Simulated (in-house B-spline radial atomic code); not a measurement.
**Bh⁶²⁺: excited configurations**

How much energy does it take to promote electrons of Bh⁶²⁺ to other shells? Each configuration is solved by itself and compared with the reference.

Program: in-house B-spline radial atomic code version 1. Level of theory: Dirac-Hartree-Fock, average of configuration, Fermi nucleus, basis-set limit. These are calculated values, not measurements, unless marked.

## Step 1: What is computed

| Item | Value |
| --- | --- |
| element | bohrium (Z = 107) |
| charge | +62 |
| electrons | 45 |
| configuration | [Kr] 4d9 |
| Hamiltonian | Dirac-Coulomb |
| nucleus | Fermi, rms radius 5.973 fm |

Outer shells as boxes (Hund's rule):

[Kr] 4d9
```
[Kr] core
4d [↑↓][↑↓][↑↓][↑↓][↑ ]
```

The boxes draw the filling by Hund's rule, which heavy ions in jj coupling don't follow; these runs average over all states of the configuration.

Input settings:

```ini
Z = 107
electrons = 45.0
configuration = [Kr] 4d9
hamiltonian = dirac
method = hf
spin_polarised = False
nucleus = fermi
rms_radius = 5.973322202599964
mass_number = 270
atomic_mass = 270.133366
speed_of_light = 137.035999084
```

This reference run was done before. Its total energy is -38731.301247 hartree, and its levels are (the highest eight at most):

| orbital | occupation | energy (eV) | <r> (bohr) |
| --- | --- | --- | --- |
| 3p3/2 | 4 | -9995.71 | 0.1278 |
| 3d3/2 | 4 | -9289.30 | 0.1094 |
| 3d5/2 | 6 | -8916.90 | 0.1153 |
| 4s1/2 | 2 | -5663.43 | 0.2353 |
| 4p1/2 | 2 | -5441.14 | 0.2302 |
| 4p3/2 | 4 | -4765.50 | 0.2620 |
| 4d3/2 | 3.6 | -4432.78 | 0.2498 |
| 4d5/2 | 5.4 | -4310.04 | 0.2583 |

## Step 2: Run with [Ar] 3d10 4s2 4p5 4d9 5p1

Settings: those of step 1 with these lines changed.

```diff
@@ -2,3 +2,3 @@
 electrons = 45.0
-configuration = [Kr] 4d9
+configuration = [Ar] 3d10 4s2 4p5 4d9 5p1
 hamiltonian = dirac
```

The program writes no log. Results of the run, from its result record (rounded, main fields):

```text
{
  "status": "converged",
  "scf [iteration, energy, orbital gradient]": [
    [1, -38480.8538941, 18.1],
    [2, -38650.0631194, 1.82],
    [3, -38652.9192851, 0.778],
    [4, -38653.4430396, 0.333],
    [5, -38653.557898, 0.048],
    [6, -38653.5603759, 0.000465],
    [7, -38653.560376, 5.08e-06],
    [8, -38653.560376, 5.03e-08]
  ],
  "energy [hartree]": {"total": -38653.560376, "kinetic": 53557.1815217, "nuclear": -98963.766565, "coulomb": 7217.23019803, "exact_exchange": -464.205530818},
  "breit [hartree]": {"gaunt": 71.62653, "retardation": -7.21204, "frequency_dependence": -2.070318},
  "qed [hartree]": {"self_energy": 68.10701, "uehling": -22.1662, "wichmann_kroll": 1.360832},
  "recoil [hartree]": 0.04230962,
  "total_with_corrections [hartree]": -38543.8722612,
  "orbitals [hartree, bohr; first row names the columns]": [
    ["name", "occ", "eps", "<r>"],
    ["1s1/2", 2.0, -6387.5999, 0.010697],
    ["2s1/2", 2.0, -1382.181, 0.043916],
    ["2p1/2", 2.0, -1344.4108, 0.034593],
    ["2p3/2", 4.0, -1035.6499, 0.047048],
    ["3s1/2", 2.0, -462.06906, 0.11471],
    ["3p1/2", 2.0, -444.7593, 0.10666],
    ["3p3/2", 4.0, -368.74175, 0.12788],
    ["3d3/2", 4.0, -342.87126, 0.1093],
    ["3d5/2", 6.0, -329.16658, 0.11519],
    ["4s1/2", 2.0, -208.88904, 0.23482],
    ["4p1/2", 1.6667, -200.97218, 0.22957],
    ["4p3/2", 3.3333, -176.0441, 0.26123],
    ["4d3/2", 3.6, -163.75399, 0.24918],
    ["4d5/2", 5.4, -159.21764, 0.25748],
    ["5p1/2", 0.33333, -112.53147, 0.40813],
    ["5p3/2", 0.66667, -102.14833, 0.45143]
  ],
  "sum_r [bohr^k]": {"-1": 925.4504, "1": 6.896721, "2": 1.6658},
  "energy_minus_base [hartree]": 77.7408711,
  "energy_minus_base_with_corrections [hartree]": 77.5403813
}
```

It took 0.61 s on 1 thread, shared host.

energy_minus_base is the energy less that of the reference run.

## Step 3: Configuration [Ar] 3d10 4s2 4p5 4d9 5f1

Settings: those of step 2 with these lines changed.

```diff
@@ -2,3 +2,3 @@
 electrons = 45.0
-configuration = [Ar] 3d10 4s2 4p5 4d9 5p1
+configuration = [Ar] 3d10 4s2 4p5 4d9 5f1
 hamiltonian = dirac
```

Main fields:

```text
{
  "status": "converged",
  "scf [iteration, energy, orbital gradient]": [
    [1, -38461.5609238, 17.8],
    [2, -38632.4751989, 1.81],
    [3, -38635.2398681, 0.774],
    [4, -38635.7502891, 0.33],
    [5, -38635.8633739, 0.0475],
    [6, -38635.8657002, 0.000485],
    [7, -38635.8657004, 5.62e-06],
    [8, -38635.8657004, 5.46e-08]
  ],
  "energy [hartree]": {"total": -38635.8657004, "kinetic": 53522.3463495, "nuclear": -98909.1142242, "coulomb": 7214.7141729, "exact_exchange": -463.811998575},
  "breit [hartree]": {"gaunt": 71.49693, "retardation": -7.195, "frequency_dependence": -2.062545},
  "qed [hartree]": {"self_energy": 68.07945, "uehling": -22.16176, "wichmann_kroll": 1.360478},
  "recoil [hartree]": 0.04228967,
  "total_with_corrections [hartree]": -38526.3058609,
  "orbitals [hartree, bohr; first row names the columns]": [
    ["name", "occ", "eps", "<r>"],
    ["1s1/2", 2.0, -6388.0177, 0.010696],
    ["2s1/2", 2.0, -1382.3505, 0.043913],
    ["2p1/2", 2.0, -1344.6238, 0.03459],
    ["2p3/2", 4.0, -1035.7947, 0.047043],
    ["3s1/2", 2.0, -462.06374, 0.11471],
    ["3p1/2", 2.0, -444.7579, 0.10666],
    ["3p3/2", 4.0, -368.73121, 0.12788],
    ["3d3/2", 4.0, -342.88468, 0.10929],
    ["3d5/2", 6.0, -329.17389, 0.11519],
    ["4s1/2", 2.0, -208.86994, 0.23486],
    ["4p1/2", 1.6667, -200.94566, 0.22964],
    ["4p3/2", 3.3333, -176.027, 0.26128],
    ["4d3/2", 3.6, -163.75707, 0.2492],
    ["4d5/2", 5.4, -159.22283, 0.25752],
    ["5f5/2", 0.42857, -88.264057, 0.43939],
    ["5f7/2", 0.57143, -87.654643, 0.44335]
  ],
  "sum_r [bohr^k]": {"-1": 924.9396, "1": 6.901865, "2": 1.673197},
  "energy_minus_base [hartree]": 95.4355467,
  "energy_minus_base_with_corrections [hartree]": 95.1067816
}
```

Run time: 0.75 s. Hardware: 1 thread, shared host.

## Step 4: Run with [Ar] 3d10 4s2 4p5 4d9 5d1

Settings: those of step 3 with these lines changed.

```diff
@@ -2,3 +2,3 @@
 electrons = 45.0
-configuration = [Ar] 3d10 4s2 4p5 4d9 5f1
+configuration = [Ar] 3d10 4s2 4p5 4d9 5d1
 hamiltonian = dirac
```

Main fields:

```text
{
  "status": "converged",
  "scf [iteration, energy, orbital gradient]": [
    [1, -38471.0700893, 17.8],
    [2, -38639.5409476, 1.9],
    [3, -38642.6166996, 0.801],
    [4, -38643.1758069, 0.339],
    [5, -38643.2967294, 0.0514],
    [6, -38643.2995076, 0.000507],
    [7, -38643.2995078, 5.18e-06],
    [8, -38643.2995078, 7.66e-08]
  ],
  "energy [hartree]": {"total": -38643.2995078, "kinetic": 53532.2864145, "nuclear": -98925.7820768, "coulomb": 7214.19051065, "exact_exchange": -463.994356174},
  "breit [hartree]": {"gaunt": 71.54686, "retardation": -7.202251, "frequency_dependence": -2.063152},
  "qed [hartree]": {"self_energy": 68.08173, "uehling": -22.16135, "wichmann_kroll": 1.360454},
  "recoil [hartree]": 0.04232479,
  "total_with_corrections [hartree]": -38533.6948955,
  "orbitals [hartree, bohr; first row names the columns]": [
    ["name", "occ", "eps", "<r>"],
    ["1s1/2", 2.0, -6387.8586, 0.010696],
    ["2s1/2", 2.0, -1382.2606, 0.043915],
    ["2p1/2", 2.0, -1344.5118, 0.034592],
    ["2p3/2", 4.0, -1035.7175, 0.047047],
    ["3s1/2", 2.0, -462.11435, 0.11472],
    ["3p1/2", 2.0, -444.79742, 0.10667],
    ["3p3/2", 4.0, -368.78451, 0.12789],
    ["3d3/2", 4.0, -342.92382, 0.1093],
    ["3d5/2", 6.0, -329.21985, 0.11519],
    ["4s1/2", 2.0, -208.92804, 0.23483],
    ["4p1/2", 1.6667, -201.00614, 0.2296],
    ["4p3/2", 3.3333, -176.07504, 0.26125],
    ["4d3/2", 3.6, -163.8176, 0.24912],
    ["4d5/2", 5.4, -159.28172, 0.25744],
    ["5d3/2", 0.4, -96.518643, 0.44659],
    ["5d5/2", 0.6, -94.567362, 0.45677]
  ],
  "sum_r [bohr^k]": {"-1": 925.0954, "1": 6.912169, "2": 1.682522},
  "energy_minus_base [hartree]": 88.0017393,
  "energy_minus_base_with_corrections [hartree]": 87.717747
}
```

It took 0.63 s on 1 thread, shared host.

## Step 5: Configuration [Ar] 3d9 4s2 4p6 4d9 7s1

Settings: those of step 4 with these lines changed.

```diff
@@ -2,3 +2,3 @@
 electrons = 45.0
-configuration = [Ar] 3d10 4s2 4p5 4d9 5d1
+configuration = [Ar] 3d9 4s2 4p6 4d9 7s1
 hamiltonian = dirac
```

Main fields:

```text
{
  "status": "converged",
  "scf [iteration, energy, orbital gradient]": [
    [1, -38275.7656235, 43.7],
    [2, -37964.2932773, 34.4],
    [3, -38432.1832034, 4.69],
    [4, -38442.8488989, 3.67],
    [5, -38450.0281421, 1.31],
    [6, -38451.3148399, 0.508],
    [7, -38451.5432204, 0.114],
    [8, -38451.5484339, 0.00841],
    [9, -38451.5484883, 0.00283],
    [10, -38451.5484922, 0.00036],
    [11, -38451.5484923, 0.000118],
    [12, -38451.5484923, 2.8e-05],
    [13, -38451.5484923, 3.51e-06],
    [14, -38451.5484923, 7.69e-07]
  ],
  "energy [hartree]": {"total": -38451.5484923, "kinetic": 53389.6903551, "nuclear": -98440.0209034, "coulomb": 7056.22961611, "exact_exchange": -457.447560129},
  "breit [hartree]": {"gaunt": 71.28376, "retardation": -7.174434, "frequency_dependence": -2.076641},
  "qed [hartree]": {"self_energy": 68.21025, "uehling": -22.19797, "wichmann_kroll": 1.362806},
  "recoil [hartree]": 0.04228779,
  "total_with_corrections [hartree]": -38342.0984328,
  "orbitals [hartree, bohr; first row names the columns]": [
    ["name", "occ", "eps", "<r>"],
    ["1s1/2", 2.0, -6392.8745, 0.010697],
    ["2s1/2", 2.0, -1387.6438, 0.043905],
    ["2p1/2", 2.0, -1349.8836, 0.034584],
    ["2p3/2", 4.0, -1041.0401, 0.04702],
    ["3s1/2", 2.0, -465.93729, 0.11444],
    ["3p1/2", 2.0, -448.74028, 0.10631],
    ["3p3/2", 4.0, -372.26635, 0.12736],
    ["3d3/2", 3.6, -327.37209, 0.10124],
    ["3d5/2", 5.4, -313.55775, 0.10702],
    ["4s1/2", 2.0, -211.18276, 0.23388],
    ["4p1/2", 2.0, -203.08389, 0.22863],
    ["4p3/2", 4.0, -177.85441, 0.26014],
    ["4d3/2", 3.6, -185.55015, 0.25516],
    ["4d5/2", 5.4, -180.92947, 0.26354],
    ["7s1/2", 1.0, -52.679885, 0.89881]
  ],
  "sum_r [bohr^k]": {"-1": 920.5564, "1": 7.465872, "2": 2.393251},
  "energy_minus_base [hartree]": 279.752755,
  "energy_minus_base_with_corrections [hartree]": 279.31421
}
```

It took 0.88 s on 1 thread, shared host.

## Step 6: [Ar] 3d9 4s2 4p6 4d9 4f1

Settings: those of step 5 with these lines changed.

```diff
@@ -2,3 +2,3 @@
 electrons = 45.0
-configuration = [Ar] 3d9 4s2 4p6 4d9 7s1
+configuration = [Ar] 3d9 4s2 4p6 4d9 4f1
 hamiltonian = dirac
```

Main fields:

```text
{
  "status": "converged",
  "scf [iteration, energy, orbital gradient]": [
    [1, -38366.5947602, 43.5],
    [2, -38057.4697664, 32.9],
    [3, -38524.2345161, 4.4],
    [4, -38535.2404397, 3.55],
    [5, -38542.3560769, 1.26],
    [6, -38543.6293354, 0.484],
    [7, -38543.8574435, 0.111],
    [8, -38543.8626952, 0.0081],
    [9, -38543.8627482, 0.00286],
    [10, -38543.8627522, 0.000343],
    [11, -38543.8627523, 0.000111],
    [12, -38543.8627523, 2.71e-05],
    [13, -38543.8627523, 3.12e-06],
    [14, -38543.8627523, 7.43e-07]
  ],
  "energy [hartree]": {"total": -38543.8627523, "kinetic": 53466.0371606, "nuclear": -98724.0332367, "coulomb": 7174.13935798, "exact_exchange": -460.006034177},
  "breit [hartree]": {"gaunt": 71.29452, "retardation": -7.180808, "frequency_dependence": -2.075161},
  "qed [hartree]": {"self_energy": 68.15398, "uehling": -22.17981, "wichmann_kroll": 1.361775},
  "recoil [hartree]": 0.04225714,
  "total_with_corrections [hartree]": -38434.4460074,
  "orbitals [hartree, bohr; first row names the columns]": [
    ["name", "occ", "eps", "<r>"],
    ["1s1/2", 2.0, -6390.0503, 0.010697],
    ["2s1/2", 2.0, -1384.662, 0.043903],
    ["2p1/2", 2.0, -1346.9457, 0.034582],
    ["2p3/2", 4.0, -1038.057, 0.047018],
    ["3s1/2", 2.0, -462.96605, 0.11449],
    ["3p1/2", 2.0, -445.77069, 0.10635],
    ["3p3/2", 4.0, -369.37415, 0.12745],
    ["3d3/2", 3.6, -324.70377, 0.10139],
    ["3d5/2", 5.4, -310.91195, 0.10719],
    ["4s1/2", 2.0, -208.91589, 0.23457],
    ["4p1/2", 2.0, -200.80878, 0.22935],
    ["4p3/2", 4.0, -175.78441, 0.26114],
    ["4d3/2", 3.6, -183.15974, 0.25622],
    ["4d5/2", 5.4, -178.57827, 0.26468],
    ["4f5/2", 0.42857, -145.90519, 0.22964],
    ["4f7/2", 0.57143, -144.448, 0.23338]
  ],
  "sum_r [bohr^k]": {"-1": 923.2102, "1": 6.817678, "2": 1.563526},
  "energy_minus_base [hartree]": 187.438495,
  "energy_minus_base_with_corrections [hartree]": 186.966635
}
```

It took 1.1 s on 1 thread, shared host.

## Step 7: Energies above the reference

| net move | configuration | energy above the reference (eV) | with Breit, QED, recoil (eV) | largest <r> (bohr) |
| --- | --- | --- | --- | --- |
| 4p → 5p | [Ar] 3d10 4s2 4p5 4d9 5p1 | 2115.44 | 2109.98 | 0.451 |
| 4p → 5d | [Ar] 3d10 4s2 4p5 4d9 5d1 | 2394.65 | 2386.92 | 0.457 |
| 4p → 5f | [Ar] 3d10 4s2 4p5 4d9 5f1 | 2596.93 | 2587.99 | 0.443 |
| 3d → 4f | [Ar] 3d9 4s2 4p6 4d9 4f1 | 5100.46 | 5087.62 | 0.265 |
| 3d → 7s | [Ar] 3d9 4s2 4p6 4d9 7s1 | 7612.46 | 7600.53 | 0.899 |

Quantum defects of the promoted electron, δ = n − ζ/√(−2ε) with ζ = 63 and ε its orbital energy in hartree:

| promotion | δ |
| --- | --- |
| 4p → 5p | 0.665 |
| 4p → 5d | 0.438 |
| 4p → 5f | 0.249 |
| 3d → 7s | 0.862 |

What this shows: The energies run from 2115.44 eV (4p → 5p) to 7612.46 eV (3d → 7s). Koopmans' estimate of the ionisation threshold is 4310.04 eV; 2 configurations exceed it by over 2 % and could autoionise. Of those tabulated, the defect is largest for 7s (0.86) and least for 5f (0.25); at this charge much of the defect is relativistic. Two partly filled shells share a symmetry and can mix in the average, which may lower the energy, for: 4p → 5p; 4p → 5d; 3d → 4f; 3d → 7s. These are averages over configurations, without correlation, not spectroscopic levels.
